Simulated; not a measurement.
# interstitial B in Si: molecular dynamics, part 3 of 3

Purpose: to see whether the interstitial stays in its void or moves on. The start is relaxed first. Runs: 80 steps of 1 fs under a Langevin thermostat at 600 K; 40 steps of 1.5 fs at constant energy, with velocities drawn for 840 K. The host cell (Fd-3m) has 16 atoms; the extra atom is the last.

DFT PBE+D3(BJ), plane waves, PAW, scalar-relativistic, collinear spin.

### 11 Frames from the trajectory

The COD entry's cell or inner coordinates are ideal or old and differ from later refinements, so a difference from it is no clean test against experiment.

Positions (Å) and forces (eV/Å):

```xyz
17
Lattice="0.000 5.427 5.427 5.427 0.000 5.427 5.427 5.427 0.000" Properties=species:S:1:pos:R:3:forces:R:3 pbc="T T T" time_fs=10.5 T=704 dE=0.2824
Si    4.311    3.887    4.249   -1.616    0.542   -1.259
Si    2.762    2.726    2.719    0.429    0.016    0.410
Si    6.722    6.904    4.221    1.000   -0.335   -0.471
Si    5.715    5.183    2.891   -0.061   -0.160   -0.770
Si    6.834    4.129    6.792   -0.656   -0.931    1.321
Si    5.458    2.637    5.695    2.139   -0.188   -1.538
Si    9.766    6.652    6.952   -0.750   -1.022    0.744
Si    8.227    5.352    5.568    0.402    1.150   -1.263
Si    4.016    6.700    6.703    0.170    0.749    0.761
Si    2.800    5.423    5.273    0.181   -0.558   -0.341
Si    7.080    9.382    6.673   -1.181    0.978   -0.231
Si    5.343    8.259    5.538   -0.195   -0.010    0.499
Si    6.978    6.853    9.328   -2.011   -0.818    1.006
Si    5.355    5.399    8.095    1.219    1.045   -0.093
Si    9.524    9.521    9.453   -0.222   -0.072    0.457
Si    8.329    8.129    8.038    0.750   -0.337    0.326
B     4.215    4.422    1.368    0.401   -0.050    0.443
17
Lattice="0.000 5.427 5.427 5.427 0.000 5.427 5.427 5.427 0.000" Properties=species:S:1:pos:R:3:forces:R:3 pbc="T T T" time_fs=19.5 T=680 dE=0.3307
Si    4.281    3.914    4.233   -0.891    0.113   -0.972
Si    2.736    2.765    2.712    0.737   -0.998    0.907
Si    6.678    6.749    4.238    1.126    1.119   -0.230
Si    5.760    5.165    2.844   -0.630   -0.576   -0.665
Si    6.802    4.073    6.835   -0.016    0.432    1.466
Si    5.501    2.669    5.752    0.749   -0.657   -2.668
Si    9.743    6.634    6.914   -0.631   -0.825    0.664
Si    8.178    5.311    5.579    0.642    0.773   -1.076
Si    4.014    6.700    6.676    0.472    1.151    1.436
Si    2.816    5.464    5.260   -0.060   -0.955   -0.394
Si    7.093    9.389    6.646   -0.734    0.509   -0.241
Si    5.311    8.294    5.521    0.257   -0.438    0.426
Si    6.972    6.885    9.369   -1.813   -0.471    0.841
Si    5.410    5.445    8.124    0.587    0.936   -0.193
Si    9.515    9.535    9.432    0.019    0.439    0.545
Si    8.369    8.130    8.063    0.065   -0.398   -0.209
B     4.318    4.458    1.348    0.122   -0.156    0.363
17
Lattice="0.000 5.427 5.427 5.427 0.000 5.427 5.427 5.427 0.000" Properties=species:S:1:pos:R:3:forces:R:3 pbc="T T T" time_fs=30.0 T=748 dE=0.1901
Si    4.216    3.949    4.181    0.111   -0.321   -0.480
Si    2.732    2.775    2.733    0.883   -1.609    0.934
Si    6.663    6.607    4.250    0.625    1.866   -0.091
Si    5.792    5.126    2.767   -0.615   -0.318    0.077
Si    6.765    4.025    6.934    0.756    1.636    0.778
Si    5.575    2.680    5.726   -0.930   -1.297   -2.585
Si    9.696    6.588    6.890   -0.062    0.094   -0.081
Si    8.143    5.289    5.556    0.530   -0.057   -0.212
Si    4.028    6.739    6.692    0.262    0.795    1.265
Si    2.834    5.482    5.234   -0.098   -0.494    0.096
Si    7.084    9.412    6.607    0.054   -0.288   -0.139
Si    5.282    8.319    5.515    0.504   -0.528    0.175
Si    6.906    6.907    9.444   -0.487    0.252    0.343
Si    5.491    5.530    8.151   -0.587    0.274   -0.123
Si    9.507    9.568    9.427    0.423    0.734    0.283
Si    8.416    8.117    8.086   -0.982   -0.404   -0.328
B     4.446    4.485    1.356   -0.387   -0.335    0.087
17
Lattice="0.000 5.427 5.427 5.427 0.000 5.427 5.427 5.427 0.000" Properties=species:S:1:pos:R:3:forces:R:3 pbc="T T T" time_fs=40.5 T=683 dE=0.3250
Si    4.155    3.973    4.111    1.048   -0.490    0.030
Si    2.757    2.726    2.789   -0.031   -1.433    0.538
Si    6.673    6.533    4.256    0.038    1.862   -0.384
Si    5.803    5.077    2.696    0.053    0.642    1.436
Si    6.753    4.030    7.058    0.604    0.548   -0.888
Si    5.617    2.651    5.611   -1.782    0.421    0.187
Si    9.646    6.542    6.864    0.378    0.600   -0.632
Si    8.127    5.267    5.525    0.280   -0.418    0.642
Si    4.051    6.805    6.754   -0.103   -0.090    0.326
Si    2.848    5.482    5.211   -0.046    0.376    0.781
Si    7.076    9.426    6.561    0.644   -0.887   -0.112
Si    5.272    8.326    5.516    0.490   -0.347   -0.206
Si    6.824    6.935    9.531    1.624   -0.055   -0.815
Si    5.552    5.626    8.174   -1.463   -0.415   -0.149
Si    9.514    9.626    9.431    0.562    0.179   -0.237
Si    8.428    8.090    8.099   -1.243    0.074   -0.018
B     4.535    4.478    1.369   -1.054   -0.568   -0.500
17
Lattice="0.000 5.427 5.427 5.427 0.000 5.427 5.427 5.427 0.000" Properties=species:S:1:pos:R:3:forces:R:3 pbc="T T T" time_fs=49.5 T=506 dE=0.6920
Si    4.133    3.979    4.051    1.367   -0.214    0.391
Si    2.779    2.642    2.855   -1.244   -0.779    0.338
Si    6.684    6.525    4.251   -0.053    1.679   -0.393
Si    5.812    5.052    2.673    0.006    0.857    1.282
Si    6.762    4.053    7.143    0.517   -0.446   -1.641
Si    5.599    2.636    5.514   -2.440    1.948    2.476
Si    9.614    6.521    6.824    0.628    0.671   -0.560
Si    8.122    5.236    5.516   -0.012   -0.373    0.986
Si    4.069    6.862    6.818   -0.162   -0.704   -0.658
Si    2.859    5.491    5.214    0.159    0.567    0.989
Si    7.087    9.412    6.520    0.652   -0.917    0.211
Si    5.277    8.321    5.510    0.458   -0.330   -0.551
Si    6.799    6.957    9.582    2.866   -0.889   -1.887
Si    5.562    5.696    8.189   -1.308   -0.828   -0.155
Si    9.535    9.681    9.428    0.374   -0.533   -0.525
Si    8.402    8.068    8.108   -0.790    0.477    0.063
B     4.535    4.432    1.348   -1.020   -0.185   -0.365
17
Lattice="0.000 5.427 5.427 5.427 0.000 5.427 5.427 5.427 0.000" Properties=species:S:1:pos:R:3:forces:R:3 pbc="T T T" time_fs=60.0 T=692 dE=0.3054
Si    4.151    3.980    3.995    0.651    0.144    0.520
Si    2.762    2.520    2.943   -1.381    0.489    0.123
Si    6.695    6.574    4.234   -0.069    0.840    0.161
Si    5.819    5.050    2.686   -0.530    0.499   -0.212
Si    6.789    4.066    7.186    0.010   -0.829   -1.434
Si    5.501    2.679    5.479   -0.821    1.100    1.915
Si    9.599    6.519    6.761    0.650    0.742    0.178
Si    8.116    5.187    5.538   -0.149   -0.106    0.582
Si    4.084    6.904    6.869   -0.237   -0.780   -1.432
Si    2.879    5.519    5.251    0.600   -0.013    0.759
Si    7.122    9.366    6.481    0.220   -0.473    0.774
Si    5.300    8.303    5.485    0.394   -0.316   -0.635
Si    6.861    6.957    9.583    1.198   -0.164   -0.727
Si    5.533    5.749    8.201   -0.186   -1.163   -0.075
Si    9.572    9.726    9.408   -0.217   -1.106   -0.319
Si    8.348    8.059    8.119    0.256    0.612   -0.378
B     4.447    4.367    1.295   -0.386    0.523    0.201
```

Reading of run 2. The temperature starts at 840 K and averages 641 K in the second half, where it ranges from 506 to 764 K. The total energy strays from its start by at most 0.12 meV/atom, 0.1 % of the mean kinetic energy, so a step of 1.5 fs is short enough over this time. No atom gets farther than 0.57 Å from its start, with the drift of the whole removed, against a typical distance of 2.3 Å between sites at the start. The interstitial B17 strays up to 0.44 Å from where this run began and ends 0.36 Å from it (the host's drift taken out), so it has kept its site.

### 12 Summary of results

What follows sums up all 3 parts.

| quantity | value |
| --- | --- |
| relaxation of the start | 10 moves, 0.143 eV lower |
| run 1: length | 80 steps of 1 fs |
| run 1: temperature, first and last step | 565 and 481 K |
| run 1: temperature, second half | mean 597 K, from 356 to 793 K |
| run 1: potential energy, second half | +54 meV/atom from this run's first step |
| run 1: mean square displacement, second half | B 0.062, Si 0.027 Å² |
| run 2: length | 40 steps of 1.5 fs |
| run 2: temperature, first and last step | 840 and 692 K |
| run 2: temperature, second half | mean 641 K, from 506 to 764 K |
| run 2: potential energy, second half | +24 meV/atom from this run's first step |
| run 2: largest change of the total energy | 0.12 meV/atom |
| run 2: mean square displacement, second half | B 0.159, Si 0.069 Å² |

**Reading.** Mean temperatures of the second halves: 597 K, 641 K. In the last run: the interstitial B17 strays up to 0.44 Å from where this run began and ends 0.36 Å from it (the host's drift taken out), so it has kept its site. 60 fs on 17 atoms is far too short and small for converged averages. The settings are cheap ones for dynamics (low accuracy level or one k-point).

Wall-clock times with 17 atoms in the input: PBE-D3(BJ) relaxation, 3.5 min; PBE-D3(BJ) dynamics run (2 runs), 9.6 to 13 min each. They ran on one thread of Arm Neoverse V1. Launch command: `dft run input.yaml --threads 1 --pin off --max-ram 3072MiB --backend cpu --events-out ev --progress --plain --runs-dir out`. The times give a sense of scale, and aren't a controlled comparison. The machines were shared, so the times are rough. The program was a development build.
